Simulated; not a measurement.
# AgB2 (P6/mmm): notebook

The runs below take AgB2 through single point, with HSE06 form with a typed share of exact exchange.

Program: an electronic-structure code. These are calculated values, not measurements. Logs are shortened: lines on timing, memory, paths and dates and some standing lists are left out, and cuts for length are marked.

## 1. The structure

The structure is hexagonal, space group P6/mmm (No. 191). The conventional cell has a = 3.000 Å, b = 3.000 Å, c = 3.240 Å, α = 90.00°, β = 90.00°, γ = 120.00°. Around Ag (site symmetry 6/mmm) lie 12 B at 2.37 Å. Around B (site symmetry -6m2) lie 3 B at 1.73 Å.

## 2. Single point, HSE06 form with a typed share of exact exchange

input.yaml reads:

```yaml
crystal:
  lattice:
    - [3.0, 0.0, 0.0]
    - [-1.5, 2.5980762114, 0.0]
    - [0.0, 0.0, 3.24]
  atoms:
    - { symbol: Ag, position: [0.0, 0.0, 0.0] }
    - { symbol: B, position: [0.6666666667, 0.3333333333, 0.5] }
    - { symbol: B, position: [0.3333333333, 0.6666666667, 0.5] }
hamiltonian:
  xc: { exchange: pbe, correlation: pbe, exx: { coeff: 0.25, omega: 0.1 } }
  pseudopotentials: { kind: paw }
kpoints:
  mp_grid: { grid: [5, 5, 4] }
scf:
  occupations: { method: fermi_dirac, width: 0.05 }
output:
  forces: true
  stress: true
  eigenvalues: true
```

Potentials or basis: built-in PAW.

Started as:

```bash
dft run input.yaml --threads 2 --pin off --max-ram 5632MiB --backend cpu --events-out ev --progress --plain --runs-dir out
```

Log:

```text
Warning: output.stress: scf.convergence.dr2_threshold = 1e-7 eV (the SCF's general default) is looser than the 3e-10 eV advised for a printed stress (1e-10 eV for each atom of the cell: 3). What an SCF threshold leaves in a stress goes as its square root, and in the free energy as the threshold itself, and one threshold admits the most on a small cell: of the crystals measured, under no hybrid functional and no lock of the moments, on runs that ended without the residual-converged pass, on stresses that held no estimate of that error, the worst erred by over 100 MPa in a component at 1e-7 eV an atom and by under 5 at 1e-10. Set scf.convergence.dr2_threshold to 3e-10 eV or tighter. The threshold is an SCF's pass mark: one that does not reach it within its budget of iterations ends unconverged, or closes short of it on a stop that the run arms, and scf.convergence.dr2_threshold's page says what that costs each kind of run
Warning: output.stress: scf.exx.energy_threshold = 1e-6 eV is looser than the 3e-8 eV advised for a stress under a hybrid functional (1e-8 eV for each atom of the cell: 3). Every SCF of the exchange loop can meet its threshold on dr2 while the loop round them stops early: no threshold on dr2 bounds what that leaves in the stress. Set scf.exx.energy_threshold to 3e-8 eV or tighter. The threshold is the loop's pass mark: a loop that does not reach it within its budget of cycles ends unconverged, and scf.exx.energy_threshold's page has the law
Warning: RAYON_NUM_THREADS=2 ignored (pool sized by the plan → 2); use --threads N
exact exchange: scf.exx.singularity resolves to wigner_seitz, which cuts the screened interaction at the faces of the exchange supercell's Wigner-Seitz cell, so that each pair interacts once, at the shortest of its separations (the periodic images that this leaves out come, for a point-like exchange hole, to about 0.097 eV on a filled level). The cut falls within the interaction's reach, and what an exchange supercell this small leaves in the energy, the band gaps and, where it is computed, the pressure is not bounded here. The exchange supercell (the smallest cell that an SCF of this deck is solved on times the 5×5×4 mesh of the exchange sum) has its nearest image at L = 12.96 Å, 1.30 times the interaction's range 1/ω = 10.00 Å. A denser mesh of the exchange sum (kpoints.mp_grid; where a k-mesh is refused, the cell repeated along its short axes), shrinks what is left. The k-mesh (kpoints.mp_grid) can leave an error of its own, as it does under a semilocal functional: two runs of this structure under PBE, one on that k-mesh and one on a denser one or on the cell repeated (per cell), show about how large it is in the energy; in a metal the hybrid's can be larger than they show. Converge the k-mesh under the hybrid itself. See scf.exx.q_mesh
Engine: dft, aarch64-unknown-linux-gnu
Pseudopotentials: kind: paw
Pseudopotential: Ag, paw, valence charge 19, recommended cutoff 420 eV (normal), Ag.paw
Pseudopotential: B, paw, valence charge 3, recommended cutoff 420 eV (normal), B.paw
Functional definition: unnamed
  parameter a_1 = 0.25
  parameter omega_1 = 0.1/angstrom
  exchange = pbe_x + (-a_1)*pbe_x_sr(omega_1) + a_1*exact_x_sr(omega_1)
  correlation = pbe_c
Crystal: 3 atoms, lattice volume = 25.253 Å³
Basis set: ecut = 420 eV, 491 PW (Γ), exchange–correlation on 48×48×48 points (8 copies of the dense FFT grid, shifted against one another)
Bands: 17, of which v1, the nominal top of the filled ones, is band 13 counted from 1 (12 counted from 0)
Symmetry: 24 space group operations
Space group: P6/mmm (ITA 191), of the structure as read, at distance tolerance 2.9e-5 Å
k-points: 15 of 100
Non-local potential: Ag, projectors of the file, l = 0: 3, l = 1: 2, l = 2: 2, l = 3: 1
Non-local potential: B, projectors of the file, l = 0: 2, l = 1: 2, l = 2: 1
PAW form: soft (Blöchl's): semilocal exchange-correlation on the pseudo side does not see the compensation charge
PAW frozen core: Ag, regenerated for the run's functional, and the local potential with it (the file was generated under x = pbe(κ = 0.804, μ = 0.2195149727645171), c = pbe(β = 0.06672455060314922))
PAW frozen core: B, regenerated for the run's functional, and the local potential with it (the file was generated under x = pbe(κ = 0.804, μ = 0.2195149727645171), c = pbe(β = 0.06672455060314922))
PAW one-centre angular grid: Ag, 590 points (default); XC on 96 Gauss nodes
PAW one-centre angular grid: B, 110 points (default); XC on 64 Gauss nodes
Initial density: superposition of atomic densities (neutral atoms: chi_scale 0, normalization atom), corrected by the library's trained network
[... 101 lines left out ...]
SCF 7 converged in 4 iterations: F = -7902.961946 eV  dr2 = 7.44e-10
  Residual-converged pass: ⟨swp⟩=3.0  Hψ=507  notcnv=0  max |occ|·‖R‖ = 8.8e-7 eV (tolerance 8.9e-7 eV)  dr2=7.47e-10  dr2_onsite=6.47e-11  max |Δocc| = 4.6e-13
hybrid outer 2: dexx = +1.774e-6 eV, tail = 1.35e-8 eV, Δε = 3.69e-3 eV (about 5.83e-4 eV left of the loop's levels)
exact exchange: an outer loop of this run ended on a state whose frontier levels can be filled otherwise, and a further loop was made from that state with electrons moved between them. It converged no lower than the two loops' stops tell apart, in 30 SCF iterations, so its state is not used
hybrid SCF converged: 2 outer / 10 inner (+6 warm-up), last move |dexx| = 1.76e-6 eV, tail = 1.16e-8 eV
Stability not checked: this state was not tested for a lower state beside it, because the functional holds exact exchange (a hybrid, or Hartree-Fock), whose exchange loop this test does not read (fock_operator; see scf.lower_state_search)
Free energy (F): -7902.961946 eV
Frozen-core exchange: fock
Harris-Foulkes:  -7902.961946 eV  (|F-HF|=1.67e-10)
Internal energy: -7902.953969 eV  (E = F + TS)
E sigma→0 (E₀):  -7902.957958 eV
Entropy (-TS):   -0.007977 eV (-2.659 meV/atom)
Fermi energy:    18.014309 eV
--- Per-component energies (eV) ---
  E_band       = -221.889755
  E_kinetic    = 634.144681
  E_local      = -2350.500191  (includes V_loc(G=0)·N_el)
  E_nonlocal   = 105.593450
  E_hartree    = 1094.060818
  E_xc         = -199.416260
  E_vxc        = -248.080052  (∫ρ·V_xc dr)
  E_exx        = -96.228514  (= α·E_x^exact, valence–valence)
  E_paw        = -4020.403546  (= ΣΔE_a)
  E_vpaw       = -358.713723  (= ΣTr[D̂ρ^β])
  E_aug_tail   = 0.000327  (compensation charges beyond the density's cutoff)
  E_ewald      = -3069.599408
  E_core_change = -0.605327  (= ΣΔE_core)
  E_smearing   = -0.007977  (= −TS)
  E_closure    = 0.000000  (closes the sum)
  Σ components = -7902.961946   (vs F -7902.961946, Δ=0.00e0)
--- Forces (eV/Å), atoms counted from 1 ---
  atom   1  Ag    -0.00000000     0.00000000     0.00000000
  atom   2  B      0.00000000     0.00000000     0.00000000
  atom   3  B     -0.00000000    -0.00000000     0.00000000
  max |Σ_I F_I| component: 3.24e-17 eV/Å
--- Stress (GPa, compression-positive) ---
       38.539812      -0.000000       0.000000
       -0.000000      38.539812       0.000000
        0.000000       0.000000      77.896452
  P = ⅓ Tr σ = 51.6587 GPa (516.587 kbar)
--- Band table (eV; the first three rows and the last of 15) ---
  k-point 0: bands = ["-79.8772", "-42.0345", "-42.0345", "-42.0171", "1.8983", "9.7057", "10.3029", "10.3029", "11.9588", "11.9588", "14.5157", "19.3088", "19.3088", "24.7590", "24.7590", "24.9647", "26.5544"]
  k-point 1: bands = ["-79.8765", "-42.0327", "-42.0327", "-42.0304", "2.7518", "9.0648", "10.5940", "10.5940", "11.5574", "11.5574", "12.8513", "18.5797", "18.5797", "26.3939", "26.3939", "26.3971", "28.6698"]
  k-point 2: bands = ["-79.8759", "-42.0446", "-42.0314", "-42.0314", "4.1901", "7.3300", "10.9352", "10.9352", "11.2031", "11.2031", "12.2448", "17.7488", "17.7488", "26.2498", "28.5570", "28.5570", "29.9382"]
  k-point 14: bands = ["-79.8678", "-42.1160", "-42.0771", "-42.0293", "6.0464", "7.7125", "9.6431", "10.6564", "11.0283", "12.3674", "15.7586", "16.1163", "16.7435", "19.6032", "24.0500", "27.7341", "33.0002"]
```

It took 18 s on 2 threads of Arm Neoverse V2, shared host; peak memory 0.63 GiB.

Results:

```
Free energy            : -7902.9619 eV
Pressure               : 51.7 GPa
Band gap on the k mesh : none (metal or under the smearing width)
```

Stress tensor (GPa, compression positive):
```
38.54  0.00  0.00
 0.00 38.54  0.00
 0.00  0.00 77.90
```

Caveat: the k mesh is coarse (spacing up to 0.48 Å⁻¹), so the values aren't converged, least of all with exact exchange; the pressure on the cell as given is tens of GPa; the PAW data sets come from PBE, with cores solved anew for the run's functional, which leaves a small shift of forces and pressure; the thresholds are loose for stress.

## 3. Single point, HSE06 form with a typed share of exact exchange

Changes to input.yaml since step 2:

```diff
@@ -10,3 +10,6 @@
 hamiltonian:
-  xc: { exchange: pbe, correlation: pbe, exx: { coeff: 0.25, omega: 0.1 } }
+  xc:
+    exchange: pbe
+    correlation: pbe
+    exx: { coeff: 0.25, omega: 0.15 }
   pseudopotentials: { kind: paw }
```

Potentials or basis: built-in PAW.

Started as:

```bash
dft run input.yaml --threads 2 --pin off --max-ram 5632MiB --backend cpu --events-out ev --progress --plain --runs-dir out
```

Log:

```text
Warning: output.stress: scf.convergence.dr2_threshold = 1e-7 eV (the SCF's general default) is looser than the 3e-10 eV advised for a printed stress (1e-10 eV for each atom of the cell: 3). What an SCF threshold leaves in a stress goes as its square root, and in the free energy as the threshold itself, and one threshold admits the most on a small cell: of the crystals measured, under no hybrid functional and no lock of the moments, on runs that ended without the residual-converged pass, on stresses that held no estimate of that error, the worst erred by over 100 MPa in a component at 1e-7 eV an atom and by under 5 at 1e-10. Set scf.convergence.dr2_threshold to 3e-10 eV or tighter. The threshold is an SCF's pass mark: one that does not reach it within its budget of iterations ends unconverged, or closes short of it on a stop that the run arms, and scf.convergence.dr2_threshold's page says what that costs each kind of run
Warning: output.stress: scf.exx.energy_threshold = 1e-6 eV is looser than the 3e-8 eV advised for a stress under a hybrid functional (1e-8 eV for each atom of the cell: 3). Every SCF of the exchange loop can meet its threshold on dr2 while the loop round them stops early: no threshold on dr2 bounds what that leaves in the stress. Set scf.exx.energy_threshold to 3e-8 eV or tighter. The threshold is the loop's pass mark: a loop that does not reach it within its budget of cycles ends unconverged, and scf.exx.energy_threshold's page has the law
Warning: RAYON_NUM_THREADS=2 ignored (pool sized by the plan → 2); use --threads N
exact exchange: scf.exx.singularity resolves to wigner_seitz, which cuts the screened interaction at the faces of the exchange supercell's Wigner-Seitz cell, so that each pair interacts once, at the shortest of its separations (the periodic images that this leaves out come, for a point-like exchange hole, to about 0.005 eV on a filled level). The cut falls within the interaction's reach, and what an exchange supercell this small leaves in the energy, the band gaps and, where it is computed, the pressure is not bounded here. The exchange supercell (the smallest cell that an SCF of this deck is solved on times the 5×5×4 mesh of the exchange sum) has its nearest image at L = 12.96 Å, 1.94 times the interaction's range 1/ω = 6.67 Å. A denser mesh of the exchange sum (kpoints.mp_grid; where a k-mesh is refused, the cell repeated along its short axes), shrinks what is left. The k-mesh (kpoints.mp_grid) can leave an error of its own, as it does under a semilocal functional: two runs of this structure under PBE, one on that k-mesh and one on a denser one or on the cell repeated (per cell), show about how large it is in the energy; in a metal the hybrid's can be larger than they show. Converge the k-mesh under the hybrid itself. See scf.exx.q_mesh
[... 6 set-up lines as earlier in the session ...]
  parameter omega_1 = 0.15/angstrom
[... 2 set-up lines as earlier in the session ...]
Crystal: 3 atoms, lattice volume = 25.253 Å³
Basis set: ecut = 420 eV, 491 PW (Γ), exchange–correlation on 48×48×48 points (8 copies of the dense FFT grid, shifted against one another)
Bands: 17, of which v1, the nominal top of the filled ones, is band 13 counted from 1 (12 counted from 0)
[... 2 set-up lines as earlier in the session ...]
k-points: 15 of 100
[... 5 set-up lines as earlier in the session ...]
[... 51 lines left out ...]
--- Per-component energies (eV) ---
  E_band       = -219.656667
  E_kinetic    = 634.255898
  E_local      = -2350.267574  (includes V_loc(G=0)·N_el)
  E_nonlocal   = 105.504118
  E_hartree    = 1093.805961
  E_xc         = -201.227923
  E_vxc        = -249.840835  (∫ρ·V_xc dr)
  E_exx        = -93.760086  (= α·E_x^exact, valence–valence)
  E_paw        = -4021.040748  (= ΣΔE_a)
  E_vpaw       = -359.402737  (= ΣTr[D̂ρ^β])
  E_aug_tail   = 0.000327  (compensation charges beyond the density's cutoff)
  E_ewald      = -3069.599408
  E_core_change = -0.604735  (= ΣΔE_core)
  E_smearing   = -0.011011  (= −TS)
  E_closure    = -0.000000  (closes the sum)
  Σ components = -7902.945180   (vs F -7902.945180, Δ=0.00e0)
--- Forces (eV/Å), atoms counted from 1 ---
  atom   1  Ag     0.00000000     0.00000000     0.00000000
  atom   2  B     -0.00000000     0.00000000     0.00000000
  atom   3  B     -0.00000000    -0.00000000     0.00000000
  max |Σ_I F_I| component: 7.40e-17 eV/Å
--- Stress (GPa, compression-positive) ---
       38.750784      -0.000000       0.000000
       -0.000000      38.750784       0.000000
        0.000000       0.000000      76.975776
  P = ⅓ Tr σ = 51.4924 GPa (514.924 kbar)
--- Band table (eV; the first three rows and the last of 15) ---
  k-point 0: bands = ["-79.7969", "-41.9538", "-41.9538", "-41.9352", "2.0184", "9.7933", "10.3868", "10.3868", "12.0426", "12.0426", "14.6376", "19.2710", "19.2710", "24.6971", "24.6971", "24.8782", "26.4737"]
  k-point 1: bands = ["-79.7962", "-41.9521", "-41.9521", "-41.9488", "2.8730", "9.1619", "10.6766", "10.6766", "11.6406", "11.6406", "12.9523", "18.5527", "18.5527", "26.3152", "26.3239", "26.3239", "28.5825"]
  k-point 2: bands = ["-79.7957", "-41.9630", "-41.9507", "-41.9507", "4.3144", "7.4364", "11.0147", "11.0147", "11.2843", "11.2843", "12.3337", "17.7872", "17.7872", "26.1665", "28.4767", "28.4767", "29.8640"]
  k-point 14: bands = ["-79.7875", "-42.0355", "-41.9964", "-41.9478", "6.1563", "7.8196", "9.7316", "10.7700", "11.1156", "12.4486", "15.8249", "16.2062", "16.8188", "19.5351", "23.9607", "27.6557", "32.9220"]
```

Wall time 6.3 s (2 threads of Arm Neoverse V2, shared host); peak memory 0.62 GiB.

Results:

```yaml
Free_energy: -7902.9452 eV
Pressure: 51.5 GPa
Band_gap_on_the_k_mesh: none (metal or under the smearing width)
```

Stress tensor (GPa, compression positive):
```
38.75  0.00  0.00
 0.00 38.75  0.00
 0.00  0.00 76.98
```

Caveat: the k mesh is coarse (spacing up to 0.48 Å⁻¹), so the values aren't converged, least of all with exact exchange; the pressure on the cell as given is tens of GPa; the PAW data sets come from PBE, with cores solved anew for the run's functional, which leaves a small shift of forces and pressure; the thresholds are loose for stress.

## 4. Single point, HSE06 form with a typed share of exact exchange

Changes to input.yaml since step 3:

```diff
@@ -10,6 +10,3 @@
 hamiltonian:
-  xc:
-    exchange: pbe
-    correlation: pbe
-    exx: { coeff: 0.25, omega: 0.15 }
+  xc: { exchange: pbe, correlation: pbe, exx: { coeff: 0.25, omega: 0.2 } }
   pseudopotentials: { kind: paw }
```

Started as:

```bash
dft run input.yaml --threads 2 --pin off --max-ram 5632MiB --backend cpu --events-out ev --progress --plain --runs-dir out
```

Run time: 6.3 s. Hardware: 2 threads of Arm Neoverse V2, shared host; peak memory 0.62 GiB.

Results (log left out):

- Free energy: -7902.9256 eV
- Pressure: 51.6 GPa
- Band gap on the k mesh: none (metal or under the smearing width)

Stress tensor (GPa, compression positive):
```
38.87  0.00  0.00
 0.00 38.87  0.00
 0.00  0.00 77.05
```

Levels at points of the mesh, in eV from the Fermi level:
```tsv
k point	band 8	band 9	band 10	band 11	band 12	band 13	band 14	band 15	band 16	band 17
(0.00, 0.00, 0.00)	-7.58	-5.93	-5.93	-3.33	1.19	1.19	6.57	6.57	6.73	8.33
(0.00, 0.00, -0.50)	-6.96	-6.69	-6.69	-5.64	-0.24	-0.24	8.02	10.33	10.33	11.71
```

Caveat: the k mesh is coarse (spacing up to 0.48 Å⁻¹), so the values aren't converged, least of all with exact exchange; the pressure on the cell as given is tens of GPa; the PAW data sets come from PBE, with cores solved anew for the run's functional, which leaves a small shift of forces and pressure; the thresholds are loose for stress.

(Part 1 of 2 ends here.)
